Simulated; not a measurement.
# TlBi2: a listed cell, distorted in several ways

How do energy, forces, pressure and gap of TlBi2 change under moves of single atoms, further strains and shifts, swapped elements, distortions that keep the symmetry? Each case is one self-consistent run.

Method: DFT PBE, scalar-relativistic, plane waves, PAW.

### 1 The starting structure

Symmetry: P6/mmm, No. 191, hexagonal system. Conventional cell: a = 5.709 Å, b = 5.709 Å, c = 3.394 Å, α = 90.00°, β = 90.00°, γ = 120.00°. Tl (site symmetry 6/mmm) has 2 Tl at 3.39 Å and 12 Bi at 3.71 Å as nearest neighbours. Bi (site symmetry -6m2) is surrounded by 5 Bi at 3.30 to 3.39 Å and 6 Tl at 3.71 Å.

Structure file:

```cif
data_structure
_symmetry_space_group_name_H-M 'P 1'
_symmetry_Int_Tables_number 1
_cell_length_a 5.7087
_cell_length_b 5.7087
_cell_length_c 3.3938
_cell_angle_alpha 90.000
_cell_angle_beta 90.000
_cell_angle_gamma 120.000
_cell_volume 95.78
loop_
_atom_site_label
_atom_site_type_symbol
_atom_site_fract_x
_atom_site_fract_y
_atom_site_fract_z
_atom_site_occupancy
Tl1 Tl 0.00000 0.00000 0.00000 1
Bi1 Bi 0.66667 0.33333 0.50000 1
Bi2 Bi 0.33333 0.66667 0.50000 1
```

The structure comes from the Materials Project (structure only).

### 2 A distortion that keeps the symmetry

Against the listed cell: strain xx, yy, zz, yz, xz, xy = -2.6, -2.6, -4.1, +0.0, +0.0, +0.0 %.

input.yaml

```yaml
crystal:
  lattice:
    - [5.5625797782, 0.0, 0.0]
    - [-2.7812898891, 4.8173353985, 0.0]
    - [0.0, 0.0, 3.256003041]
  atoms:
    - { symbol: Tl, position: [0.0, 0.0, 0.0] }
    - { symbol: Bi, position: [0.66666667, 0.33333333, 0.5] }
    - { symbol: Bi, position: [0.33333333, 0.66666667, 0.5] }
basis:
  ecutwfc: 420
kpoints:
  mp_grid: { grid: [9, 9, 12] }
hamiltonian:
  xc: pbe
scf:
  occupations: { method: gaussian, width: 0.1 }
output:
  forces: true
  stress: true
  eigenvalues: true
```

Run with:

```
$ dft run input.yaml --threads 1 --pin off --max-ram 1331MiB --backend cpu --events-out ev --progress --plain --runs-dir out
```

Output, cut to the lines that bear on the results:

```text
Warning: RAYON_NUM_THREADS=1 ignored (pool sized by the plan → 1); use --threads N
[...]
Pseudopotentials: kind: paw
Pseudopotential: Tl, paw, valence charge 13, recommended cutoff 420 eV (normal), Tl.paw
Pseudopotential: Bi, paw, valence charge 15, recommended cutoff 420 eV (normal), Bi.paw
Functional definition: PBE
[...]
Crystal: 3 atoms, lattice volume = 87.251 Å³
Basis set: ecut = 420 eV, 1703 PW (Γ), exchange–correlation on 80×80×48 points (8 copies of the dense FFT grid, shifted against one another)
Bands: 26, of which v1, the nominal top of the filled ones, is band 22 counted from 1 (21 counted from 0)
Symmetry: 24 space group operations
Space group: P6/mmm (ITA 191), of the structure as read, at distance tolerance 4.4e-5 Å
k-points: 84 of 972
[...]
SCF iter   1: F=—  HF=-36237.130176 eV  |F-HF|=—  |Δ(HF+E_count)|=         —  Δρ=1.18e-3  dr2=1.32e-3  ethr=1.77e-3  ⟨swp⟩=6.3  Hψ=10122  notcnv=0
[...]
SCF iter   6: F=-36237.128662 eV  HF=-36237.128662 eV  |F-HF|=2.48e-8  |Δ(HF+E_count)|=   1.79e-7  Δρ=9.09e-6  dr2=4.73e-8  ethr=2.33e-10  ⟨swp⟩=5.2  Hψ=10685  notcnv=0
[...]
SCF converged after 6 iterations
Free energy (F): -36237.128662 eV
[...]
E sigma→0 (E₀):  -36237.124302 eV
Entropy (-TS):   -0.008719 eV (-2.906 meV/atom)
Fermi energy:    12.023462 eV
[...]
--- Forces (eV/Å), atoms counted from 1 ---
  atom   1  Tl     0.00000000     0.00000000     0.00000000
  atom   2  Bi     0.00000000     0.00000000     0.00000000
  atom   3  Bi     0.00000000    -0.00000000     0.00000000
[...]
--- Stress (GPa, compression-positive) ---
        5.945254      -0.000000      -0.000000
        0.000000       5.945254      -0.000000
       -0.000000      -0.000000       6.153524
  P = ⅓ Tr σ = 6.0147 GPa (60.147 kbar)
--- Band table (eV; the first three rows and the last of 84) ---
  k-point 0: bands = ["-11.1379", "-11.0155", "-10.9893", "-10.9893", "-10.9032", "-10.9032", "-10.8861", "-10.8861", "-10.8389", "-10.8389", "-1.3818", "0.0994", "0.4639", "0.4639", "0.6824", "0.6824", "2.0306", "5.9287", "8.5563", "8.5563", "9.8415", "9.8415", "14.6991", "18.2950", [...]
[...]
```

Wall time 5.5 s (1 thread of an x86-64 CPU, shared host); peak memory 0.58 GiB.

### 3 A change within a subgroup

Against the listed cell: strain xx, yy, zz, yz, xz, xy = +6.3, +6.3, +0.3, +0.0, +0.0, +0.0 %; atoms moved by 0.03 Å root mean square, at most 0.04 Å.

input.yaml

```yaml
crystal:
  lattice:
    - [6.0708792655, 0.0, 0.0]
    - [-3.0354396328, 5.2575356672, 0.0]
    - [0.0, 0.0, 3.4054640368]
  atoms:
    - { symbol: Tl, position: [0.0, 0.0, 0.0] }
    - { symbol: Bi, position: [0.66666667, 0.33333333, 0.4891735438] }
    - { symbol: Bi, position: [0.33333333, 0.66666667, 0.5108264562] }
basis:
  ecutwfc: 420
kpoints:
  mp_grid: { grid: [9, 9, 12] }
hamiltonian:
  xc: pbe
scf:
  occupations: { method: gaussian, width: 0.1 }
output:
  forces: true
  stress: true
  eigenvalues: true
```

Run with:

```
$ dft run input.yaml --threads 1 --pin off --max-ram 1331MiB --backend cpu --events-out ev --progress --plain --runs-dir out
```

Output, cut to the lines that bear on the results:

```text
Warning: RAYON_NUM_THREADS=1 ignored (pool sized by the plan → 1); use --threads N
[...]
[... 4 set-up lines as earlier in the session ...]
[...]
Crystal: 3 atoms, lattice volume = 108.695 Å³
Basis set: ecut = 420 eV, 2141 PW (Γ), exchange–correlation on 90×90×48 points (8 copies of the dense FFT grid, shifted against one another)
Bands: 26, of which v1, the nominal top of the filled ones, is band 22 counted from 1 (21 counted from 0)
Symmetry: 12 space group operations
Space group: P-3m1 (ITA 164), of the structure as read, at distance tolerance 4.8e-5 Å
k-points: 119 of 972
[...]
SCF iter   1: F=—  HF=-36237.156177 eV  |F-HF|=—  |Δ(HF+E_count)|=         —  Δρ=1.20e-3  dr2=1.68e-3  ethr=1.77e-3  ⟨swp⟩=6.3  Hψ=13938  notcnv=0
[...]
SCF iter   6: F=-36237.154521 eV  HF=-36237.154521 eV  |F-HF|=2.13e-8  |Δ(HF+E_count)|=   1.88e-7  Δρ=7.05e-6  dr2=3.05e-8  ethr=2.33e-10  ⟨swp⟩=7.1  Hψ=15139  notcnv=0
[...]
SCF converged after 6 iterations
Free energy (F): -36237.154521 eV
[...]
E sigma→0 (E₀):  -36237.149258 eV
Entropy (-TS):   -0.010527 eV (-3.509 meV/atom)
Fermi energy:    8.804416 eV
[...]
--- Forces (eV/Å), atoms counted from 1 ---
  atom   1  Tl     0.00000000    -0.00000000     0.00000000
  atom   2  Bi    -0.00000000    -0.00000000     0.02781503
  atom   3  Bi     0.00000000     0.00000000    -0.02781503
[...]
--- Stress (GPa, compression-positive) ---
       -3.977646      -0.000000       0.000000
       -0.000000      -3.977646       0.000000
       -0.000000       0.000000      -1.752624
  P = ⅓ Tr σ = -3.2360 GPa (-32.360 kbar)
--- Band table (eV; the first three rows and the last of 119) ---
[... band rows left out ...]
[...]
```

Run time: 8.8 s. Hardware: 1 thread of an x86-64 CPU, shared host; peak memory 0.67 GiB.

### 4 A distortion of lower symmetry

Against the listed cell: strain xx, yy, zz, yz, xz, xy = +0.8, +0.4, +1.1, +2.0, -1.2, +0.4 %; atoms moved by 0.15 Å root mean square, at most 0.18 Å.

input.yaml

```yaml
crystal:
  lattice:
    - [5.7562747648, 0.0226063114, -0.065935075]
    - [-2.8585597424, 4.9511836342, 0.1318445071]
    - [-0.0391978769, 0.0678751116, 3.4324104561]
  atoms:
    - { symbol: Tl, position: [0.0, 0.0101491283, -0.0154325522] }
    - { symbol: Bi, position: [0.6321172334, 0.3109840476, 0.5077162761] }
    - { symbol: Bi, position: [0.3678827666, 0.6788668242, 0.5077162761] }
basis:
  ecutwfc: 420
kpoints:
  mp_grid: { grid: [8, 8, 10] }
hamiltonian:
  xc: pbe
scf:
  occupations: { method: gaussian, width: 0.1 }
output:
  forces: true
  stress: true
  eigenvalues: true
```

Run with:

```
$ dft run input.yaml --threads 1 --pin off --max-ram 1331MiB --backend cpu --events-out ev --progress --plain --runs-dir out
```

Output, cut to the lines that bear on the results:

```text
Warning: 1 symmetry operations that the atoms keep within the bar at which the run's group was sought (crystal.symmetry.tolerance 1.0e-5, or twice it) were not taken beside the 1 unitary ones that the detection took (of a slab, those that keep its plane). If the more symmetric cell is [...]
Warning: RAYON_NUM_THREADS=1 ignored (pool sized by the plan → 1); use --threads N
[...]
[... 4 set-up lines as earlier in the session ...]
[...]
Crystal: 3 atoms, lattice volume = 97.995 Å³
Basis set: ecut = 420 eV, 1933 PW (Γ), exchange–correlation on 80×80×48 points (8 copies of the dense FFT grid, shifted against one another)
Bands: 26, of which v1, the nominal top of the filled ones, is band 22 counted from 1 (21 counted from 0)
Symmetry: 1 space group operations
Space group: P1 (ITA 1), of the structure as read, at distance tolerance 4.6e-5 Å
k-points: 324 of 640 (time reversal used)
[...]
SCF iter   1: F=—  HF=-36237.199096 eV  |F-HF|=—  |Δ(HF+E_count)|=         —  Δρ=1.76e-3  dr2=6.75e-3  ethr=1.77e-3  ⟨swp⟩=6.2  Hψ=38220  notcnv=0
[...]
SCF iter   7: F=-36237.195836 eV  HF=-36237.195836 eV  |F-HF|=2.09e-9  |Δ(HF+E_count)|=   2.82e-7  Δρ=2.34e-6  dr2=8.48e-9  ethr=2.33e-10  ⟨swp⟩=5.1  Hψ=42315  notcnv=0
[...]
SCF converged after 7 iterations
Free energy (F): -36237.195836 eV
[...]
E sigma→0 (E₀):  -36237.192811 eV
Entropy (-TS):   -0.006051 eV (-2.017 meV/atom)
Fermi energy:    10.230592 eV
[...]
--- Forces (eV/Å), atoms counted from 1 ---
  atom   1  Tl     0.03579832    -0.06199936     0.05430326
  atom   2  Bi     0.45475997     0.30388465    -0.02715103
  atom   3  Bi    -0.49056160    -0.24187954    -0.02715274
[...]
--- Stress (GPa, compression-positive) ---
        0.355461      -0.791033       0.144548
       -0.791033       1.268796      -0.250237
        0.144548      -0.250237       0.818338
  P = ⅓ Tr σ = 0.8142 GPa (8.142 kbar)
--- Band table (eV; the first three rows and the last of 324) ---
[... band rows left out ...]
[...]
```

Run time: 38 s. Hardware: 1 thread of an x86-64 CPU, shared host; peak memory 0.95 GiB.

### 5 One atom moved

Against the listed cell: atom 3 (Bi) moved by 0.04 Å.

input.yaml

```yaml
crystal:
  lattice:
    - [5.7086645028, 0.0, 0.0]
    - [-2.8543322514, 4.9438484811, 0.0]
    - [0.0, 0.0, 3.39375558]
  atoms:
    - { symbol: Tl, position: [0.0, 0.0, 0.0] }
    - { symbol: Bi, position: [0.66666667, 0.33333333, 0.5] }
    - { symbol: Bi, position: [0.33333333, 0.66666667, 0.5132596467] }
basis:
  ecutwfc: 420
kpoints:
  mp_grid: { grid: [9, 9, 12] }
hamiltonian:
  xc: pbe
scf:
  occupations: { method: gaussian, width: 0.1 }
output:
  forces: true
  stress: true
  eigenvalues: true
  populations: true
```

Run with:

```
$ dft run input.yaml --threads 1 --pin off --max-ram 1331MiB --backend cpu --events-out ev --progress --plain --runs-dir out
```

Output, cut to the lines that bear on the results:

```text
Warning: RAYON_NUM_THREADS=1 ignored (pool sized by the plan → 1); use --threads N
[...]
[... 4 set-up lines as earlier in the session ...]
[...]
Crystal: 3 atoms, lattice volume = 95.781 Å³
Basis set: ecut = 420 eV, 1883 PW (Γ), exchange–correlation on 80×80×48 points (8 copies of the dense FFT grid, shifted against one another)
Bands: 26, of which v1, the nominal top of the filled ones, is band 22 counted from 1 (21 counted from 0)
Symmetry: 6 space group operations
Space group: P3m1 (ITA 156), of the structure as read, at distance tolerance 4.6e-5 Å
k-points: 119 of 972 (time reversal used)
[...]
SCF iter   1: F=—  HF=-36237.300755 eV  |F-HF|=—  |Δ(HF+E_count)|=         —  Δρ=1.06e-3  dr2=1.25e-3  ethr=1.77e-3  ⟨swp⟩=6.2  Hψ=14063  notcnv=0
[...]
SCF iter   6: F=-36237.299116 eV  HF=-36237.299116 eV  |F-HF|=1.16e-8  |Δ(HF+E_count)|=   7.59e-8  Δρ=4.94e-6  dr2=1.62e-8  ethr=2.33e-10  ⟨swp⟩=7.0  Hψ=15479  notcnv=0
[...]
SCF converged after 6 iterations
Free energy (F): -36237.299116 eV
[...]
E sigma→0 (E₀):  -36237.295525 eV
Entropy (-TS):   -0.007181 eV (-2.394 meV/atom)
Fermi energy:    10.541807 eV
[...]
--- Forces (eV/Å), atoms counted from 1 ---
  atom   1  Tl     0.00000000    -0.00000000     0.01276284
  atom   2  Bi     0.00000000    -0.00000000     0.00421875
  atom   3  Bi     0.00000000     0.00000000    -0.01698120
[...]
--- Stress (GPa, compression-positive) ---
        1.053988       0.000000      -0.000000
        0.000000       1.053988      -0.000000
       -0.000000      -0.000000       0.500356
  P = ⅓ Tr σ = 0.8694 GPa (8.694 kbar)
--- Band table (eV; the first three rows and the last of 119) ---
[... band rows left out ...]
[...]
--- Löwdin populations: 3 sites ---
  site symbol       q [e]
     0     Tl     13.2012
     1     Bi     14.8539
     2     Bi     14.8539
  spilling = 0.002118 (of n_electrons = 43.000000)
```

Wall time 16 s (1 thread of an x86-64 CPU, shared host); peak memory 0.62 GiB.

Per atom:

```csv
atom,Löwdin electrons
Tl1,13.20
Bi2,14.85
Bi3,14.85
```

(Part 1 of 2 ends here.)
